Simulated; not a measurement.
# BGePH (doublet): B97M-V, PBE0 over a scan of the distance Ge2–H4, cc-pVDZ

Aim: run BGePH (doublet) with these functionals over a scan of the distance Ge2–H4, and hold them against the top wave-function level at the same points.

Computed with an electronic-structure code, Gaussian basis. Level: cc-pVDZ, all electrons in the functionals.

The runs, in order: B97M-V, PBE0, at 1.282 Å; 1.435 Å; 1.566 Å; 1.757 Å; 1.945 Å; 2.135 Å; 2.454 Å; 2.868 Å; 3.430 Å; 4.299 Å; 5.216 Å.

21 further runs of the same task are left out: 2 for a mislabelled method, 13 that didn't finish, 6 set aside as unsound or not needed.

**1. The system**

The geometry derives from a PBE0/def2-TZVP stationary point (not a proven minimum). One bond is set to the value named and the two fragments are kept rigid. No spin-orbit coupling is included. The filled d shell of Ge may be among the frozen orbitals whatever the setting's name suggests; the logs give the count.

4 atoms, charge 0, spin multiplicity 2.

Atoms are counted from 1 here; the program's logs count them from 0.

Bond lengths: B1–Ge2 2.043 Å, B1–P3 1.739 Å, Ge2–P3 2.391 Å, Ge2–H4 1.566 Å. Angles: Ge2–B1–P3 78.0°, B1–Ge2–P3 45.3°, B1–Ge2–H4 131.9°, P3–Ge2–H4 86.6°, B1–P3–Ge2 56.7°.

No dispersion term is added; B97M-V holds VV10 nonlocal correlation.

The geometry shown and the zero of energy belong to the point 1.566 Å. The yardstick, RCCSDT(Q), and other wave-function levels (R restricted, U unrestricted, valence and pair active spaces) come from earlier runs.

**2. B97M-V, 1.282 Å**

in.yaml

```yaml
crystal:
  periodic: [false, false, false]
  atoms:
    - {symbol: B, position_ang: [0.000000, -1.244500, -0.805781]}
    - {symbol: Ge, position_ang: [0.000000, 0.035652, 0.785960]}
    - {symbol: P, position_ang: [0.000000, 0.307949, -1.589848]}
    - {symbol: H, position_ang: [0.000000, 1.315741, 0.855936]}
basis:
  gaussian: {orbitals: cc-pVDZ}
magnetization: {spin_polarized: true, initial_magnetization: 1}
hamiltonian: {xc: {name: B97M-V}}
```

Launch:

```
dft run in.yaml --threads 1 --pin off --events-out ev --progress --plain --max-ram 2393MiB
```

Standard output (excerpt; [...] marks lines left out):

```text
Functional definition: B97M-V
  name "B97M-V"
  cite "Mardirossian & Head-Gordon, J. Chem. Phys. 142, 074111 (2015) doi:10.1063/1.4907719"
  cite "Becke, J. Chem. Phys. 107, 8554 (1997) doi:10.1063/1.475007"
  cite "Vydrov & Van Voorhis, J. Chem. Phys. 133, 244103 (2010) doi:10.1063/1.3521275"
  # Of w^i u^j: cxij and so on, Table III.
[...]
  gx(w, u) = cx00 + cx01*u + cx02*u^2 + (cx10 + cx11*u)*w
  gss(w, u) = css00 + css02*u^2 + css10*w + (css32*w^3 + css42*w^4)*u^2
  gos(w, u) = cos00 + cos01*u + cos03*u^3 + cos10*w + cos32*w^3*u^2
[...]
      + integral(e_c_pw_mod_opposite_spin*gos(b97_w_opposite, b97_u_opposite)) + vv10(b, c)
849 factors; their error is unknown
[...]
mean field -66482.11707515 eV, -2443.1727393142 hartree, gradient 5.1e-5 eV, S^2 0.766108; 3 other end points of the search recorded, 0 dependent functions left out
reference -66482.11711660 eV, -2443.1727408374 hartree; 27, 26 occupied and 37, 38 virtual orbitals, 849 factors
Total energy: -66482.11711660 eV, -2443.1727408374 hartree
```

Run time: 23 s. Hardware: 1 thread of AMD EPYC 7R43, shared host.

From the report: ⟨S²⟩ of the determinant 0.766 (pure doublet: 0.75).

**3. B97M-V, 1.435 Å**

in.yaml

```yaml
crystal:
  periodic: [false, false, false]
  atoms:
    - {symbol: B, position_ang: [0.000000, -1.245834, -0.805854]}
    - {symbol: Ge, position_ang: [0.000000, 0.034318, 0.785887]}
    - {symbol: P, position_ang: [0.000000, 0.306615, -1.589921]}
    - {symbol: H, position_ang: [0.000000, 1.467179, 0.864215]}
basis:
  gaussian: {orbitals: cc-pVDZ}
magnetization: {spin_polarized: true, initial_magnetization: 1}
hamiltonian: {xc: {name: B97M-V}}
```

Same command.

Standard output (excerpt; [...] marks lines left out):

```text
Functional definition: B97M-V
  name "B97M-V"
  cite "Mardirossian & Head-Gordon, J. Chem. Phys. 142, 074111 (2015) doi:10.1063/1.4907719"
  cite "Becke, J. Chem. Phys. 107, 8554 (1997) doi:10.1063/1.475007"
  cite "Vydrov & Van Voorhis, J. Chem. Phys. 133, 244103 (2010) doi:10.1063/1.3521275"
  # Of w^i u^j: cxij and so on, Table III.
[...]
  gx(w, u) = cx00 + cx01*u + cx02*u^2 + (cx10 + cx11*u)*w
[...]
  gos(w, u) = cos00 + cos01*u + cos03*u^3 + cos10*w + cos32*w^3*u^2
[...]
      + integral(e_c_pw_mod_opposite_spin*gos(b97_w_opposite, b97_u_opposite)) + vv10(b, c)
849 factors; their error is unknown
[...]
mean field -66482.87687176 eV, -2443.2006613247 hartree, gradient 6.9e-5 eV, S^2 0.766608; 0 other end points of the search recorded, 0 dependent functions left out
reference -66482.87691336 eV, -2443.2006628535 hartree; 27, 26 occupied and 37, 38 virtual orbitals, 849 factors
Total energy: -66482.87691336 eV, -2443.2006628535 hartree
```

Wall time 13 s (1 thread of AMD EPYC 7R43, shared host).

From the report: ⟨S²⟩ of the determinant 0.767 (pure doublet: 0.75).

**4. B97M-V, 1.566 Å**

in.yaml

```yaml
crystal:
  periodic: [false, false, false]
  atoms:
    - {symbol: B, position_ang: [0.000000, -1.246974, -0.805916]}
    - {symbol: Ge, position_ang: [0.000000, 0.033178, 0.785825]}
    - {symbol: P, position_ang: [0.000000, 0.305475, -1.589983]}
    - {symbol: H, position_ang: [0.000000, 1.596606, 0.871290]}
basis:
  gaussian: {orbitals: cc-pVDZ}
magnetization: {spin_polarized: true, initial_magnetization: 1}
hamiltonian: {xc: {name: B97M-V}}
```

Launched as before.

Standard output (excerpt; [...] marks lines left out):

```text
Functional definition: B97M-V
  name "B97M-V"
  cite "Mardirossian & Head-Gordon, J. Chem. Phys. 142, 074111 (2015) doi:10.1063/1.4907719"
  cite "Becke, J. Chem. Phys. 107, 8554 (1997) doi:10.1063/1.475007"
  cite "Vydrov & Van Voorhis, J. Chem. Phys. 133, 244103 (2010) doi:10.1063/1.3521275"
  # Of w^i u^j: cxij and so on, Table III.
[...]
  gx(w, u) = cx00 + cx01*u + cx02*u^2 + (cx10 + cx11*u)*w
[...]
  gos(w, u) = cos00 + cos01*u + cos03*u^3 + cos10*w + cos32*w^3*u^2
[...]
      + integral(e_c_pw_mod_opposite_spin*gos(b97_w_opposite, b97_u_opposite)) + vv10(b, c)
849 factors; their error is unknown
[...]
mean field -66483.03762286 eV, -2443.2065688185 hartree, gradient 3.4e-5 eV, S^2 0.767163; 0 other end points of the search recorded, 0 dependent functions left out
reference -66483.03766455 eV, -2443.2065703507 hartree; 27, 26 occupied and 37, 38 virtual orbitals, 849 factors
Total energy: -66483.03766455 eV, -2443.2065703507 hartree
```

Run time: 12 s. Hardware: 1 thread of AMD EPYC 7R43, shared host.

From the report: ⟨S²⟩ of the determinant 0.767 (pure doublet: 0.75).

**5. B97M-V, 1.757 Å**

in.yaml

```yaml
crystal:
  periodic: [false, false, false]
  atoms:
    - {symbol: B, position_ang: [0.000000, -1.248641, -0.806007]}
    - {symbol: Ge, position_ang: [0.000000, 0.031511, 0.785734]}
    - {symbol: P, position_ang: [0.000000, 0.303808, -1.590074]}
    - {symbol: H, position_ang: [0.000000, 1.785891, 0.881637]}
basis:
  gaussian: {orbitals: cc-pVDZ}
magnetization: {spin_polarized: true, initial_magnetization: 1}
hamiltonian: {xc: {name: B97M-V}}
```

Same command.

Standard output (excerpt; [...] marks lines left out):

```text
Functional definition: B97M-V
  name "B97M-V"
  cite "Mardirossian & Head-Gordon, J. Chem. Phys. 142, 074111 (2015) doi:10.1063/1.4907719"
  cite "Becke, J. Chem. Phys. 107, 8554 (1997) doi:10.1063/1.475007"
  cite "Vydrov & Van Voorhis, J. Chem. Phys. 133, 244103 (2010) doi:10.1063/1.3521275"
  # Of w^i u^j: cxij and so on, Table III.
[...]
  gx(w, u) = cx00 + cx01*u + cx02*u^2 + (cx10 + cx11*u)*w
[...]
  gos(w, u) = cos00 + cos01*u + cos03*u^3 + cos10*w + cos32*w^3*u^2
[...]
      + integral(e_c_pw_mod_opposite_spin*gos(b97_w_opposite, b97_u_opposite)) + vv10(b, c)
849 factors; their error is unknown
[...]
mean field -66482.87213844 eV, -2443.2004873785 hartree, gradient 8.4e-5 eV, S^2 0.768454; 0 other end points of the search recorded, 0 dependent functions left out
reference -66482.87218019 eV, -2443.2004889127 hartree; 27, 26 occupied and 37, 38 virtual orbitals, 849 factors
Total energy: -66482.87218019 eV, -2443.2004889127 hartree
```

Wall time 12 s (1 thread of AMD EPYC 7R43, shared host).

From the report: ⟨S²⟩ of the determinant 0.768 (pure doublet: 0.75).

From 1.566 Å: +0.165 eV.

**6. B97M-V, 1.945 Å**

in.yaml

```yaml
crystal:
  periodic: [false, false, false]
  atoms:
    - {symbol: B, position_ang: [0.000000, -1.250281, -0.806097]}
    - {symbol: Ge, position_ang: [0.000000, 0.029871, 0.785644]}
    - {symbol: P, position_ang: [0.000000, 0.302168, -1.590164]}
    - {symbol: H, position_ang: [0.000000, 1.971972, 0.891809]}
basis:
  gaussian: {orbitals: cc-pVDZ}
magnetization: {spin_polarized: true, initial_magnetization: 1}
hamiltonian: {xc: {name: B97M-V}}
```

Launched as before.

Standard output (excerpt; [...] marks lines left out):

```text
Functional definition: B97M-V
  name "B97M-V"
  cite "Mardirossian & Head-Gordon, J. Chem. Phys. 142, 074111 (2015) doi:10.1063/1.4907719"
  cite "Becke, J. Chem. Phys. 107, 8554 (1997) doi:10.1063/1.475007"
  cite "Vydrov & Van Voorhis, J. Chem. Phys. 133, 244103 (2010) doi:10.1063/1.3521275"
  # Of w^i u^j: cxij and so on, Table III.
[...]
  gx(w, u) = cx00 + cx01*u + cx02*u^2 + (cx10 + cx11*u)*w
[...]
  gos(w, u) = cos00 + cos01*u + cos03*u^3 + cos10*w + cos32*w^3*u^2
[...]
      + integral(e_c_pw_mod_opposite_spin*gos(b97_w_opposite, b97_u_opposite)) + vv10(b, c)
849 factors; their error is unknown
[...]
mean field -66482.51143725 eV, -2443.1872318540 hartree, gradient 6.0e-5 eV, S^2 0.771299; 0 other end points of the search recorded, 0 dependent functions left out
reference -66482.51147912 eV, -2443.1872333930 hartree; 27, 26 occupied and 37, 38 virtual orbitals, 849 factors
Total energy: -66482.51147912 eV, -2443.1872333930 hartree
```

Wall time 11 s (1 thread of AMD EPYC 7R43, shared host).

From the report: ⟨S²⟩ of the determinant 0.771 (pure doublet: 0.75).

From 1.566 Å: +0.526 eV.

**7. B97M-V, 2.135 Å**

in.yaml

```yaml
crystal:
  periodic: [false, false, false]
  atoms:
    - {symbol: B, position_ang: [0.000000, -1.251937, -0.806188]}
    - {symbol: Ge, position_ang: [0.000000, 0.028215, 0.785553]}
    - {symbol: P, position_ang: [0.000000, 0.300512, -1.590255]}
    - {symbol: H, position_ang: [0.000000, 2.160032, 0.902090]}
basis:
  gaussian: {orbitals: cc-pVDZ}
magnetization: {spin_polarized: true, initial_magnetization: 1}
hamiltonian: {xc: {name: B97M-V}}
```

Same command.

Standard output (excerpt; [...] marks lines left out):

```text
Functional definition: B97M-V
  name "B97M-V"
  cite "Mardirossian & Head-Gordon, J. Chem. Phys. 142, 074111 (2015) doi:10.1063/1.4907719"
  cite "Becke, J. Chem. Phys. 107, 8554 (1997) doi:10.1063/1.475007"
  cite "Vydrov & Van Voorhis, J. Chem. Phys. 133, 244103 (2010) doi:10.1063/1.3521275"
  # Of w^i u^j: cxij and so on, Table III.
[...]
  gx(w, u) = cx00 + cx01*u + cx02*u^2 + (cx10 + cx11*u)*w
[...]
  gos(w, u) = cos00 + cos01*u + cos03*u^3 + cos10*w + cos32*w^3*u^2
[...]
      + integral(e_c_pw_mod_opposite_spin*gos(b97_w_opposite, b97_u_opposite)) + vv10(b, c)
849 factors; their error is unknown
[...]
mean field -66482.09874464 eV, -2443.1720656804 hartree, gradient 3.1e-5 eV, S^2 0.779681; 0 other end points of the search recorded, 0 dependent functions left out
reference -66482.09878681 eV, -2443.1720672301 hartree; 27, 26 occupied and 37, 38 virtual orbitals, 849 factors
Total energy: -66482.09878681 eV, -2443.1720672301 hartree
```

Run time: 14 s. Hardware: 1 thread of AMD EPYC 7R43, shared host.

From the report: ⟨S²⟩ of the determinant 0.780 (pure doublet: 0.75).

From 1.566 Å: +0.939 eV.

**8. B97M-V, 2.454 Å**

in.yaml

```yaml
crystal:
  periodic: [false, false, false]
  atoms:
    - {symbol: B, position_ang: [0.000000, -1.254718, -0.806340]}
    - {symbol: Ge, position_ang: [0.000000, 0.025434, 0.785401]}
    - {symbol: P, position_ang: [0.000000, 0.297731, -1.590407]}
    - {symbol: H, position_ang: [0.000000, 2.475775, 0.919350]}
basis:
  gaussian: {orbitals: cc-pVDZ}
magnetization: {spin_polarized: true, initial_magnetization: 1}
hamiltonian: {xc: {name: B97M-V}}
```

The command is unchanged.

Standard output (excerpt; [...] marks lines left out):

```text
Functional definition: B97M-V
  name "B97M-V"
  cite "Mardirossian & Head-Gordon, J. Chem. Phys. 142, 074111 (2015) doi:10.1063/1.4907719"
  cite "Becke, J. Chem. Phys. 107, 8554 (1997) doi:10.1063/1.475007"
  cite "Vydrov & Van Voorhis, J. Chem. Phys. 133, 244103 (2010) doi:10.1063/1.3521275"
  # Of w^i u^j: cxij and so on, Table III.
[...]
  gx(w, u) = cx00 + cx01*u + cx02*u^2 + (cx10 + cx11*u)*w
[...]
  gos(w, u) = cos00 + cos01*u + cos03*u^3 + cos10*w + cos32*w^3*u^2
[...]
      + integral(e_c_pw_mod_opposite_spin*gos(b97_w_opposite, b97_u_opposite)) + vv10(b, c)
849 factors; their error is unknown
[...]
mean field -66481.49846430 eV, -2443.1500057851 hartree, gradient 3.5e-5 eV, S^2 0.839356; 3 other end points of the search recorded, 0 dependent functions left out
reference -66481.49850750 eV, -2443.1500073723 hartree; 27, 26 occupied and 37, 38 virtual orbitals, 849 factors
Total energy: -66481.49850750 eV, -2443.1500073723 hartree
```

Wall time 21 s (1 thread of AMD EPYC 7R43, shared host).

From the report: ⟨S²⟩ of the determinant 0.839 (pure doublet: 0.75).

From 1.566 Å: +1.539 eV.

**9. B97M-V, 2.868 Å**

in.yaml

```yaml
crystal:
  periodic: [false, false, false]
  atoms:
    - {symbol: B, position_ang: [0.000000, -1.258328, -0.806537]}
    - {symbol: Ge, position_ang: [0.000000, 0.021824, 0.785204]}
    - {symbol: P, position_ang: [0.000000, 0.294121, -1.590604]}
    - {symbol: H, position_ang: [0.000000, 2.885548, 0.941750]}
basis:
  gaussian: {orbitals: cc-pVDZ}
magnetization: {spin_polarized: true, initial_magnetization: 1}
hamiltonian: {xc: {name: B97M-V}}
```

The command is unchanged.

Standard output (excerpt; [...] marks lines left out):

```text
Functional definition: B97M-V
  name "B97M-V"
  cite "Mardirossian & Head-Gordon, J. Chem. Phys. 142, 074111 (2015) doi:10.1063/1.4907719"
  cite "Becke, J. Chem. Phys. 107, 8554 (1997) doi:10.1063/1.475007"
  cite "Vydrov & Van Voorhis, J. Chem. Phys. 133, 244103 (2010) doi:10.1063/1.3521275"
  # Of w^i u^j: cxij and so on, Table III.
[...]
  gx(w, u) = cx00 + cx01*u + cx02*u^2 + (cx10 + cx11*u)*w
[...]
  gos(w, u) = cos00 + cos01*u + cos03*u^3 + cos10*w + cos32*w^3*u^2
[...]
      + integral(e_c_pw_mod_opposite_spin*gos(b97_w_opposite, b97_u_opposite)) + vv10(b, c)
849 factors; their error is unknown
[...]
mean field -66481.11341908 eV, -2443.1358556341 hartree, gradient 5.3e-5 eV, S^2 0.875412; 3 other end points of the search recorded, 0 dependent functions left out
reference -66481.11346431 eV, -2443.1358572963 hartree; 27, 26 occupied and 37, 38 virtual orbitals, 849 factors
Total energy: -66481.11346431 eV, -2443.1358572963 hartree
```

Wall time 18 s (1 thread of AMD EPYC 7R43, shared host).

From the report: ⟨S²⟩ of the determinant 0.875 (pure doublet: 0.75).

From 1.566 Å: +1.924 eV.

**10. B97M-V, 3.430 Å**

in.yaml

```yaml
crystal:
  periodic: [false, false, false]
  atoms:
    - {symbol: B, position_ang: [0.000000, -1.263228, -0.806805]}
    - {symbol: Ge, position_ang: [0.000000, 0.016924, 0.784936]}
    - {symbol: P, position_ang: [0.000000, 0.289221, -1.590872]}
    - {symbol: H, position_ang: [0.000000, 3.441811, 0.972158]}
basis:
  gaussian: {orbitals: cc-pVDZ}
magnetization: {spin_polarized: true, initial_magnetization: 1}
hamiltonian: {xc: {name: B97M-V}}
```

The command is unchanged.

Standard output (excerpt; [...] marks lines left out):

```text
Functional definition: B97M-V
  name "B97M-V"
  cite "Mardirossian & Head-Gordon, J. Chem. Phys. 142, 074111 (2015) doi:10.1063/1.4907719"
  cite "Becke, J. Chem. Phys. 107, 8554 (1997) doi:10.1063/1.475007"
  cite "Vydrov & Van Voorhis, J. Chem. Phys. 133, 244103 (2010) doi:10.1063/1.3521275"
  # Of w^i u^j: cxij and so on, Table III.
[...]
  gx(w, u) = cx00 + cx01*u + cx02*u^2 + (cx10 + cx11*u)*w
[...]
  gos(w, u) = cos00 + cos01*u + cos03*u^3 + cos10*w + cos32*w^3*u^2
[...]
      + integral(e_c_pw_mod_opposite_spin*gos(b97_w_opposite, b97_u_opposite)) + vv10(b, c)
849 factors; their error is unknown
[...]
mean field -66481.02536330 eV, -2443.1326196437 hartree, gradient 7.0e-6 eV, S^2 0.767652; 2 other end points of the search recorded, 0 dependent functions left out
reference -66481.02541091 eV, -2443.1326213936 hartree; 27, 26 occupied and 37, 38 virtual orbitals, 849 factors
Total energy: -66481.02541091 eV, -2443.1326213936 hartree
```

Run time: 33 s. Hardware: 1 thread of AMD EPYC 7R43, shared host.

From the report: ⟨S²⟩ of the determinant 0.768 (pure doublet: 0.75).

From 1.566 Å: +2.012 eV.

(Part 1 of 3 ends here.)
